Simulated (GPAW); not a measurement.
# GaGe3 (P6_3/mmc) in GPAW: a series of runs

Aim: see how the results for GaGe3 move with the level of theory and the settings. Levels: PBEsol+D3(BJ)+ATM, PBEsol+D4. Tasks: relaxation of cell and atoms.

Everything below comes from runs of GPAW 26.7.0. Logs are shortened: lines on timing, memory, paths and dates and some standing lists are left out, and cuts for length are marked. The log counts tension as positive stress, the text compression.

### 1 The crystal as given

It takes space group P6_3/mmc (No. 194, hexagonal). Conventional cell: a = 5.985 Å, b = 5.985 Å, c = 5.035 Å, α = 90.00°, β = 90.00°, γ = 120.00°. Ge (site symmetry mm2) has 8 Ge at 2.94 to 3.05 Å and 4 Ga at 2.99 to 3.07 Å as nearest neighbours. Ga (site symmetry -6m2) has 12 Ge at 2.99 to 3.07 Å as nearest neighbours.

The cell comes from a database or a generator and needn't be the stable form of this composition.

### 2 Relaxation of cell and atoms, PBEsol+D3(BJ)+ATM

run.py

```python
from ase import Atoms
from ase.calculators.mixing import SumCalculator
from ase.filters import FrechetCellFilter
from ase.io import write
from ase.optimize import BFGS
from dftd3.ase import DFTD3
from gpaw import GPAW, PW, setup_paths

setup_paths.insert(0, '.')

atoms = Atoms(['Ge', 'Ge', 'Ge', 'Ge', 'Ge', 'Ge', 'Ga', 'Ga'],
              cell=[[5.9850359054, 0.0, 0.0],
                    [-2.9925179527, 5.1831931366, 0.0],
                    [0.0, 0.0, 5.034952]],
              scaled_positions=[[0.163561505, 0.32712301, 0.25],
                                [0.163561505, 0.836438495, 0.25],
                                [0.67287699, 0.836438495, 0.25],
                                [0.836438495, 0.67287699, 0.75],
                                [0.836438495, 0.163561505, 0.75],
                                [0.32712301, 0.163561505, 0.75],
                                [0.3333333333, 0.6666666667, 0.75],
                                [0.6666666667, 0.3333333333, 0.25]],
              pbc=True)

calc = GPAW(mode=PW(600),
            xc='PBEsol',
            kpts={'size': (4, 4, 4), 'gamma': True},
            occupations={'name': 'fermi-dirac', 'width': 0.05},
            nbands=31,
            convergence={'density': 1e-05, 'forces': 0.0001},
            maxiter=150,
            txt='gpaw.txt')
atoms.calc = SumCalculator([calc, DFTD3(damping='d3bj', params_tweaks=dict(method='pbesol', atm=True))])
opt = BFGS(FrechetCellFilter(atoms), trajectory='relax.traj', logfile='-')
done = opt.run(fmax=0.02, steps=60)
calc.write('gs.gpw')
write('result.traj', atoms)
print('Converged:', done)
print('Cell:', atoms.cell.cellpar().round(4))
print('Volume:', round(atoms.get_volume(), 4))
print(atoms.get_scaled_positions().round(5))
```

Potentials or basis: PAW data sets generated in the run's folder for this functional, pw.

Launch:

```sh
gpaw-setup -f PBEsol Ga Ge
OMP_NUM_THREADS=1 python run.py
```

gpaw.txt:

```text
__  _  _
 | _ |_)|_||  |
 |__||  | ||/\| - 26.7.0

Input parameters:
  mode=PW(ecut=600.0),
  convergence={'density': 1e-05, 'forces': 0.0001},
  kpts=MonkhorstPack(size=(4, 4, 4), gamma=True),
  maxiter=150,
  nbands=31,
  occupations=Occupations(name='fermi-dirac', width=0.05),
  xc=XC(name='PBEsol')

Diagonalizing LCAO Hamiltonian
Converting LCAO to pw mode

             Ga     Ge

               Ge     Ge
          Ge     Ge

            Ge     Ga

Atoms  # Å, Bohr magnetons
|   | symbol |         x |        y |        z |    initial magnetic moments |
|---|--------|-----------|----------|----------|-----------------------------|
| 0 |     Ge |  0.000000 | 1.695542 | 1.258738 | ( 0.0000,  0.0000,  0.0000) |
| 1 |     Ge | -1.524136 | 4.335422 | 1.258738 | ( 0.0000,  0.0000,  0.0000) |
| 2 |     Ge |  1.524136 | 4.335422 | 1.258738 | ( 0.0000,  0.0000,  0.0000) |
| 3 |     Ge |  2.992518 | 3.487651 | 3.776214 | ( 0.0000,  0.0000,  0.0000) |
| 4 |     Ge |  4.516654 | 0.847771 | 3.776214 | ( 0.0000,  0.0000,  0.0000) |
| 5 |     Ge |  1.468382 | 0.847771 | 3.776214 | ( 0.0000,  0.0000,  0.0000) |
| 6 |     Ga | -0.000000 | 3.455462 | 3.776214 | ( 0.0000,  0.0000,  0.0000) |
| 7 |     Ga |  2.992518 | 1.727731 | 1.258738 | ( 0.0000,  0.0000,  0.0000) |

Unit cell  # Å
| periodic |         x |        y |        z |  lengths |     angles |
|----------|-----------|----------|----------|----------|------------|
|      yes |  5.985036 | 0.000000 | 0.000000 | 5.985036 |  90.000000 |
|      yes | -2.992518 | 5.183193 | 0.000000 | 5.985036 |  90.000000 |
|      yes |  0.000000 | 0.000000 | 5.034952 | 5.034952 | 120.000000 |

Number of symmetries: 12
Symmetry operations  # r_c * U_cc + t_c -> r_c
|    | kind |            matrix            |
|----|------|------------------------------|
|  0 |  σ   |  1, 1, 0,  0,-1, 0,  0, 0, 1 |
|  1 |  S6  |  1, 1, 0, -1, 0, 0,  0, 0,-1 |
|  2 |  E   |  1, 0, 0,  0, 1, 0,  0, 0, 1 |
|  3 |  C2  |  1, 0, 0, -1,-1, 0,  0, 0,-1 |
|  4 |  C2  |  0, 1, 0,  1, 0, 0,  0, 0,-1 |
|  5 |  C3  |  0, 1, 0, -1,-1, 0,  0, 0, 1 |
|  6 |  S6  |  0,-1, 0,  1, 1, 0,  0, 0,-1 |
|  7 |  σ   |  0,-1, 0, -1, 0, 0,  0, 0, 1 |
|  8 |  σ   | -1, 0, 0,  1, 1, 0,  0, 0, 1 |
|  9 |  i   | -1, 0, 0,  0,-1, 0,  0, 0,-1 |
| 10 |  C3  | -1,-1, 0,  1, 0, 0,  0, 0, 1 |
| 11 |  C2  | -1,-1, 0,  0, 1, 0,  0, 0,-1 |

BZ-sampling:
  Number of BZ points: 64
  Number of IBZ points: 13

  Monkhorst-Pack size: [4, 4, 4]
  Monkhorst-Pack shift: [0.125, 0.125, 0.125]

K-points  # in reciprocal-cell coordinates
|     |                                coordinates |     weight |
|-----|--------------------------------------------|------------|
|   0 | (  0.00000000,   0.00000000,   0.00000000) | 0.01562500 |
|   1 | (  0.00000000,   0.00000000,   0.25000000) | 0.03125000 |
|   2 | (  0.00000000,   0.00000000,   0.50000000) | 0.01562500 |
|   3 | (  0.25000000,   0.00000000,  -0.25000000) | 0.09375000 |
|   4 | (  0.25000000,   0.00000000,   0.00000000) | 0.09375000 |
|   5 | (  0.25000000,   0.00000000,   0.25000000) | 0.09375000 |
|   6 | (  0.25000000,   0.00000000,   0.50000000) | 0.09375000 |
|   7 | (  0.50000000,   0.25000000,   0.00000000) | 0.09375000 |
|   8 | (  0.50000000,   0.25000000,   0.25000000) | 0.18750000 |
|   9 | (  0.50000000,   0.25000000,   0.50000000) | 0.09375000 |
| ... |                                            |            |
|  12 | (  0.50000000,   0.50000000,   0.50000000) | 0.04687500 |

Plane wave coefficients: 5238
Cutoff: 600.0 eV

Spin-components: 1 (collinear spins)
Bands:           31
Projectors:      40
Spin-degeneracy: 2
Datatype:        complex128

Parallelization:
  kpt:    1
  domain: 1
  band:   1

Density:
  Valence electrons: 30.0
  Components: 1
  Grid points: [35 35 30]
  Charge: 0.0  # |e|

Potential:
  Grid points: [35 35 30]

species:
  Ge:
    name:    Germanium
    Z:       32.0
    valence: 4
    core:    28
    charge:  0.0  # [|e|]
    compensation charges:
      type: gauss
      rc: 0.32  # [Å]
      lmax: 2
    cutoffs:
      filter: 1.77  # [Å]
      core: 3.42  # [Å]
    projectors
[... 85 lines left out ...]
Converged in 10 steps
Energy contributions relative to reference atoms: (reference = -448023.430416)

Energy contributions:
  Kinetic:          41.415572
  Coulomb:         -37.632234
  Zero:             -0.026287
  External:          0.000000
  Xc:              -38.402830
  Entropy:          -0.025983
  Spinorbit:         0.000000
  ----------------------------
  Free energy:     -34.671763
  Extrapolated:    -34.658771

dipole moment: (0.000515, 0.000892, 0.000866)  # |e|*Ang

Fermi level: 6.975
Eigenvalues  # (at kpt = [0.000, 0.000, 0.000])
| band index |      eig [eV] | occ [0-2] |
|------------|---------------|-----------|
|          0 |        -5.511 |     2.000 |
|        ... |               |           |
|          9 |         4.373 |     2.000 |
|         10 |         4.373 |     2.000 |
|         11 |         5.559 |     2.000 |
|         12 |         5.742 |     2.000 |
|         13 |         5.742 |     2.000 |
|         14 |         5.992 |     2.000 |
[... 8 lines left out ...]
|         23 |        10.683 |     0.000 |
|         24 |        13.746 |     0.000 |
|        ... |               |           |
|         30 |        15.565 |     0.000 |

No gap
No difference between direct/indirect transitions

Stress tensor  # eV/Ang^3
|         x |         y |        z |
|-----------|-----------|----------|
|  0.029244 | -0.000000 | 0.000000 |
| -0.000000 |  0.029244 | 0.000000 |
|  0.000000 |  0.000000 | 0.023883 |

Forces  # eV/Ang
|        x |        y |        z |
|----------|----------|----------|
| -0.00000 |  0.12021 |  0.00000 |  # Ge   0
|  0.10410 | -0.06010 |  0.00000 |  # Ge   1
| -0.10410 | -0.06010 |  0.00000 |  # Ge   2
|  0.00000 | -0.12021 | -0.00000 |  # Ge   3
| -0.10410 |  0.06010 | -0.00000 |  # Ge   4
|  0.10410 |  0.06010 | -0.00000 |  # Ge   5
|  0.00000 |  0.00000 | -0.00000 |  # Ga   6
| -0.00000 | -0.00000 |  0.00000 |  # Ga   7

Interpolating wave functions to new cell

             Ga     Ge

               Ge     Ge
          Ge     Ge

            Ge     Ga

Atoms  # Å, Bohr magnetons
|   | symbol |         x |        y |        z |    initial magnetic moments |
|---|--------|-----------|----------|----------|-----------------------------|
| 0 |     Ge |  0.000000 | 1.694701 | 1.257050 | ( 0.0000,  0.0000,  0.0000) |
| 1 |     Ge | -1.520302 | 4.327941 | 1.257050 | ( 0.0000,  0.0000,  0.0000) |
| 2 |     Ge |  1.520302 | 4.327941 | 1.257050 | ( 0.0000,  0.0000,  0.0000) |
| 3 |     Ge |  2.987956 | 3.480590 | 3.771151 | ( 0.0000,  0.0000,  0.0000) |
| 4 |     Ge |  4.508258 | 0.847351 | 3.771151 | ( 0.0000,  0.0000,  0.0000) |
| 5 |     Ge |  1.467654 | 0.847351 | 3.771151 | ( 0.0000,  0.0000,  0.0000) |
| 6 |     Ga | -0.000000 | 3.450194 | 3.771151 | ( 0.0000,  0.0000,  0.0000) |
| 7 |     Ga |  2.987956 | 1.725097 | 1.257050 | ( 0.0000,  0.0000,  0.0000) |

Unit cell  # Å
| periodic |         x |         y |         z |  lengths |     angles |
|----------|-----------|-----------|-----------|----------|------------|
|      yes |  5.975912 | -0.000000 |  0.000000 | 5.975912 |  90.000000 |
|      yes | -2.987956 |  5.175292 | -0.000000 | 5.975912 |  90.000000 |
|      yes |  0.000000 | -0.000000 |  5.028201 | 5.028201 | 120.000000 |

Number of symmetries: 12
Symmetry operations  # r_c * U_cc + t_c -> r_c
|    | kind |            matrix            |
|----|------|------------------------------|
|  0 |  σ   |  1, 1, 0,  0,-1, 0,  0, 0, 1 |
|  1 |  S6  |  1, 1, 0, -1, 0, 0,  0, 0,-1 |
|  2 |  E   |  1, 0, 0,  0, 1, 0,  0, 0, 1 |
|  3 |  C2  |  1, 0, 0, -1,-1, 0,  0, 0,-1 |
|  4 |  C2  |  0, 1, 0,  1, 0, 0,  0, 0,-1 |
|  5 |  C3  |  0, 1, 0, -1,-1, 0,  0, 0, 1 |
|  6 |  S6  |  0,-1, 0,  1, 1, 0,  0, 0,-1 |
|  7 |  σ   |  0,-1, 0, -1, 0, 0,  0, 0, 1 |
|  8 |  σ   | -1, 0, 0,  1, 1, 0,  0, 0, 1 |
|  9 |  i   | -1, 0, 0,  0,-1, 0,  0, 0,-1 |
| 10 |  C3  | -1,-1, 0,  1, 0, 0,  0, 0, 1 |
| 11 |  C2  | -1,-1, 0,  0, 1, 0,  0, 0,-1 |

BZ-sampling:
  Number of BZ points: 64
  Number of IBZ points: 13

  Monkhorst-Pack size: [4, 4, 4]
  Monkhorst-Pack shift: [0.125, 0.125, 0.125]

K-points  # in reciprocal-cell coordinates
|     |                                coordinates |     weight |
|-----|--------------------------------------------|------------|
|   0 | (  0.00000000,   0.00000000,   0.00000000) | 0.01562500 |
|   1 | (  0.00000000,   0.00000000,   0.25000000) | 0.03125000 |
|   2 | (  0.00000000,   0.00000000,   0.50000000) | 0.01562500 |
|   3 | (  0.25000000,   0.00000000,  -0.25000000) | 0.09375000 |
|   4 | (  0.25000000,   0.00000000,   0.00000000) | 0.09375000 |
|   5 | (  0.25000000,   0.00000000,   0.25000000) | 0.09375000 |
|   6 | (  0.25000000,   0.00000000,   0.50000000) | 0.09375000 |
|   7 | (  0.50000000,   0.25000000,   0.00000000) | 0.09375000 |
|   8 | (  0.50000000,   0.25000000,   0.25000000) | 0.18750000 |
|   9 | (  0.50000000,   0.25000000,   0.50000000) | 0.09375000 |
| ... |                                            |            |
[... 1912 lines left out ...]
Fermi level: 8.278
Eigenvalues  # (at kpt = [0.000, 0.000, 0.000])
| band index |      eig [eV] | occ [0-2] |
|------------|---------------|-----------|
|          0 |        -5.095 |     2.000 |
|        ... |               |           |
|          9 |         5.904 |     2.000 |
|         10 |         5.904 |     2.000 |
|         11 |         6.822 |     2.000 |
|         12 |         6.822 |     2.000 |
|         13 |         6.923 |     2.000 |
|         14 |         7.416 |     2.000 |
[... 8 lines left out ...]
|         23 |        12.385 |     0.000 |
|         24 |        15.844 |     0.000 |
|        ... |               |           |
|         30 |        17.874 |     0.000 |

No gap
No difference between direct/indirect transitions

Stress tensor  # eV/Ang^3
|         x |         y |         z |
|-----------|-----------|-----------|
| -0.017563 | -0.000000 | -0.000000 |
| -0.000000 | -0.017563 |  0.000000 |
| -0.000000 |  0.000000 | -0.018958 |

Forces  # eV/Ang
|        x |        y |        z |
|----------|----------|----------|
| -0.00000 |  0.00261 | -0.00000 |  # Ge   0
|  0.00226 | -0.00130 | -0.00000 |  # Ge   1
| -0.00226 | -0.00130 | -0.00000 |  # Ge   2
|  0.00000 | -0.00261 |  0.00000 |  # Ge   3
| -0.00226 |  0.00130 |  0.00000 |  # Ge   4
|  0.00226 |  0.00130 |  0.00000 |  # Ge   5
|  0.00000 |  0.00000 |  0.00000 |  # Ga   6
| -0.00000 |  0.00000 | -0.00000 |  # Ga   7

# Writing to gs.gpw (mode='')
```

It took 4.6 min on 1 thread of Arm Neoverse V2, shared host; peak memory 0.3 GiB.

What came out:

- Free energy: -37.4192 eV
- Relaxed volume: 17.43 Å³/atom
- Relaxed cell: a = 5.751 Å, b = 5.751 Å, c = 4.868 Å, α = 90.00°, β = 90.00°, γ = 120.00°
- Space group after relaxing (to 0.05 Å): P6_3/mmc (No. 194)
- Energy gained by relaxing: 51.4 meV/atom
- Ionic steps: 9
- Pressure after relaxing: 0.0 GPa
- Largest force after relaxing: 0.004 eV/Å
- Band gap on the k mesh: none (metal or under the smearing width)
- Dispersion energy per atom: -0.326 eV

Forces in eV/Å, atoms in the order of the input:
```
Ge   0.000  0.004  0.000
Ge   0.003 -0.002  0.000
Ge  -0.003 -0.002  0.000
Ge   0.000 -0.004  0.000
Ge  -0.003  0.002  0.000
Ge   0.003  0.002  0.000
Ga   0.000  0.000  0.000
Ga   0.000  0.000  0.000
```

Stress tensor (GPa, compression positive):
```
-0.05  0.00  0.00
 0.00 -0.05  0.00
 0.00  0.00  0.15
```

Step by step:
| step | energy change (eV) | largest force (eV/Å) | pressure (GPa) | volume (Å³) |
| --- | --- | --- | --- | --- |
| 1 | 0.0000 | 0.1223 | -6.73 | 156.19 |
| 2 | -0.0297 | 0.1209 | -6.54 | 155.51 |
| 3 | -0.3652 | 0.0375 | -2.74 | 144.71 |
| 4 | -0.4051 | 0.0866 | 0.70 | 138.30 |
| 5 | -0.4106 | 0.0456 | -0.17 | 139.75 |
| 6 | -0.4107 | 0.0424 | -0.12 | 139.66 |
| 7 | -0.4112 | 0.0067 | 0.07 | 139.32 |
| 8 | -0.4113 | 0.0016 | 0.04 | 139.37 |
| 9 | -0.4113 | 0.0040 | 0.01 | 139.42 |

Final structure:
```
Ge Ga
1.0
     5.75074    0.00000    0.00000
    -2.87537    4.98029    0.00000
     0.00000    0.00000    4.86789
Ge Ga
6 2
Direct
  0.16722 0.33444 0.25000
  0.16722 0.83278 0.25000
  0.66556 0.83278 0.25000
  0.83278 0.66556 0.75000
  0.83278 0.16722 0.75000
  0.33444 0.16722 0.75000
  0.33333 0.66667 0.75000
  0.66667 0.33333 0.25000
```

Levels at points of the mesh, in eV from the Fermi level:
```tsv
k point	band 11	band 12	band 13	band 14	band 15	band 16	band 17	band 18	band 19	band 20
(0.00, 0.00, 0.00)	-2.37	-1.46	-1.46	-1.36	-0.86	-0.86	-0.85	0.18	1.56	1.56
(0.00, 0.00, 0.50)	-4.75	-4.75	-4.65	-4.65	1.36	1.36	4.83	4.83	4.83	4.83
(0.50, 0.50, 0.00)	-2.54	-1.98	-1.88	-1.59	-1.45	-0.91	0.50	0.65	2.40	2.89
(0.50, 0.50, 0.50)	-1.39	-1.39	-0.24	-0.24	0.02	0.02	1.56	1.56	2.16	2.16
```

Caveat: the real-space grid changes only in steps as the cell moves; pairwise dispersion overbinds metals, which lowers pressure and volume.

### 3 Relaxation of cell and atoms, PBEsol+D4

Changes to run.py since step 2:

```diff
@@ -5,3 +5,3 @@
 from ase.optimize import BFGS
-from dftd3.ase import DFTD3
+from dftd4.ase import DFTD4
 from gpaw import GPAW, PW, setup_paths
@@ -32,3 +32,3 @@
             txt='gpaw.txt')
-atoms.calc = SumCalculator([calc, DFTD3(damping='d3bj', params_tweaks=dict(method='pbesol', atm=True))])
+atoms.calc = SumCalculator([calc, DFTD4(method='pbesol')])
 opt = BFGS(FrechetCellFilter(atoms), trajectory='relax.traj', logfile='-')
```

Potentials or basis: PAW data sets generated in the run's folder for this functional, pw.

Launch:

```sh
gpaw-setup -f PBEsol Ga Ge
OMP_NUM_THREADS=1 python run.py
```

gpaw.txt:

```text
__  _  _
 | _ |_)|_||  |
 |__||  | ||/\| - 26.7.0

Input parameters:
  mode=PW(ecut=600.0),
  convergence={'density': 1e-05, 'forces': 0.0001},
  kpts=MonkhorstPack(size=(4, 4, 4), gamma=True),
  maxiter=150,
  nbands=31,
  occupations=Occupations(name='fermi-dirac', width=0.05),
  xc=XC(name='PBEsol')

Diagonalizing LCAO Hamiltonian
Converting LCAO to pw mode

             Ga     Ge

               Ge     Ge
          Ge     Ge

            Ge     Ga

Atoms  # Å, Bohr magnetons
|   | symbol |         x |        y |        z |    initial magnetic moments |
|---|--------|-----------|----------|----------|-----------------------------|
| 0 |     Ge |  0.000000 | 1.695542 | 1.258738 | ( 0.0000,  0.0000,  0.0000) |
[... 521 lines left out ...]
|      yes |  5.829046 | 0.000000 | -0.000000 | 5.829046 |  90.000000 |
|      yes | -2.914523 | 5.048102 |  0.000000 | 5.829046 |  90.000000 |
|      yes | -0.000000 | 0.000000 |  4.920820 | 4.920820 | 120.000000 |

Number of symmetries: 4
Symmetry operations  # r_c * U_cc + t_c -> r_c
|   | kind |            matrix            |
|---|------|------------------------------|
| 0 |  E   |  1, 0, 0,  0, 1, 0,  0, 0, 1 |
| 1 |  C2  |  0, 1, 0,  1, 0, 0,  0, 0,-1 |
| 2 |  σ   |  0,-1, 0, -1, 0, 0,  0, 0, 1 |
| 3 |  i   | -1, 0, 0,  0,-1, 0,  0, 0,-1 |
[... 189 lines left out ...]
No gap
No difference between direct/indirect transitions

Stress tensor  # eV/Ang^3
|         x |        y |         z |
|-----------|----------|-----------|
|  0.001726 | 0.000000 | -0.000000 |
|  0.000000 | 0.001726 |  0.000000 |
| -0.000000 | 0.000000 | -0.001641 |

Forces  # eV/Ang
|        x |        y |        z |
|----------|----------|----------|
|  0.00002 |  0.02388 |  0.00000 |  # Ge   0
|  0.02067 | -0.01194 |  0.00000 |  # Ge   1
| -0.02067 | -0.01196 |  0.00000 |  # Ge   2
| -0.00002 | -0.02388 | -0.00000 |  # Ge   3
| -0.02067 |  0.01194 | -0.00000 |  # Ge   4
|  0.02067 |  0.01196 | -0.00000 |  # Ge   5
|  0.00001 | -0.00001 | -0.00000 |  # Ga   6
| -0.00001 |  0.00001 |  0.00000 |  # Ga   7
[... 972 lines left out ...]
Forces  # eV/Ang
|        x |        y |        z |
|----------|----------|----------|
|  0.00000 |  0.00310 |  0.00000 |  # Ge   0
|  0.00269 | -0.00155 |  0.00000 |  # Ge   1
| -0.00269 | -0.00155 |  0.00000 |  # Ge   2
| -0.00000 | -0.00310 | -0.00000 |  # Ge   3
| -0.00269 |  0.00155 | -0.00000 |  # Ge   4
|  0.00269 |  0.00155 | -0.00000 |  # Ge   5
|  0.00000 | -0.00000 | -0.00000 |  # Ga   6
| -0.00000 |  0.00000 |  0.00000 |  # Ga   7

# Writing to gs.gpw (mode='')
```

stdout:

```text
Step          Energy          fmax
BFGS:    0      -36.472432        0.789001
BFGS:    1      -36.497750        0.762774
BFGS:    2      -36.794923        0.262990
BFGS:    3      -36.819821        0.095819
BFGS:    4      -36.822810        0.041482
BFGS:    5      -36.822964        0.037626
BFGS:    6      -36.823483        0.018808
Converged: True
Cell: [  5.7663   5.7663   4.8813  90.      90.     120.    ]
Volume: 140.5592
[[0.16722 0.33445 0.25   ]
 [0.16722 0.83278 0.25   ]
 [0.66555 0.83278 0.25   ]
 [0.83278 0.66555 0.75   ]
 [0.83278 0.16722 0.75   ]
 [0.33445 0.16722 0.75   ]
 [0.33333 0.66667 0.75   ]
 [0.66667 0.33333 0.25   ]]
```

Wall time 5.7 min (1 thread of Arm Neoverse V2, shared host); peak memory 0.36 GiB.

Results:

| Property | Result |
| --- | --- |
| Free energy | -36.8374 eV |
| Relaxed volume | 17.57 Å³/atom |
| Relaxed cell | a = 5.766 Å, b = 5.766 Å, c = 4.881 Å, α = 90.00°, β = 90.00°, γ = 120.00° |
| Space group after relaxing (to 0.05 Å) | P6_3/mmc (No. 194) |
| Energy gained by relaxing | 43.9 meV/atom |
| Ionic steps | 7 |
| Pressure after relaxing | 0.0 GPa |
| Largest force after relaxing | 0.004 eV/Å |
| Band gap on the k mesh | none (metal or under the smearing width) |
| Dispersion energy per atom | -0.251 eV |

Forces in eV/Å, atoms in the order of the input:
```
Ge   0.000  0.004  0.000
Ge   0.003 -0.002  0.000
Ge  -0.003 -0.002  0.000
Ge   0.000 -0.004  0.000
Ge  -0.003  0.002  0.000
Ge   0.003  0.002  0.000
Ga   0.000  0.000  0.000
Ga   0.000  0.000  0.000
```

Stress tensor (GPa, compression positive):
```
-0.04  0.00  0.00
 0.00 -0.04  0.00
 0.00  0.00  0.17
```

Step by step:
```
step  energy change (eV)  largest force (eV/Å)  pressure (GPa)  volume (Å³)
   1              0.0000                0.1211           -6.19       156.19
   2             -0.0253                0.1194           -6.01       155.56
   3             -0.3225                0.0245           -2.15       144.80
   4             -0.3474                0.0736            0.47       139.82
   5             -0.3504                0.0430           -0.15       140.88
   6             -0.3505                0.0390           -0.12       140.83
   7             -0.3511                0.0037            0.03       140.56
```

Final structure:
```xyz
8
Lattice="5.7663 0.0000 0.0000 -2.8831 4.9938 0.0000 0.0000 0.0000 4.8813" Properties=species:S:1:pos:R:3 pbc="T T T"
Ge    0.0000    1.6701    1.2203
Ge   -1.4368    4.1587    1.2203
Ge    1.4368    4.1587    1.2203
Ge    2.8831    3.3236    3.6610
Ge    4.3199    0.8351    3.6610
Ge    1.4464    0.8351    3.6610
Ga    0.0000    3.3292    3.6610
Ga    2.8831    1.6646    1.2203
```

Caveat: the real-space grid changes only in steps as the cell moves; pairwise dispersion overbinds metals, which lowers pressure and volume.
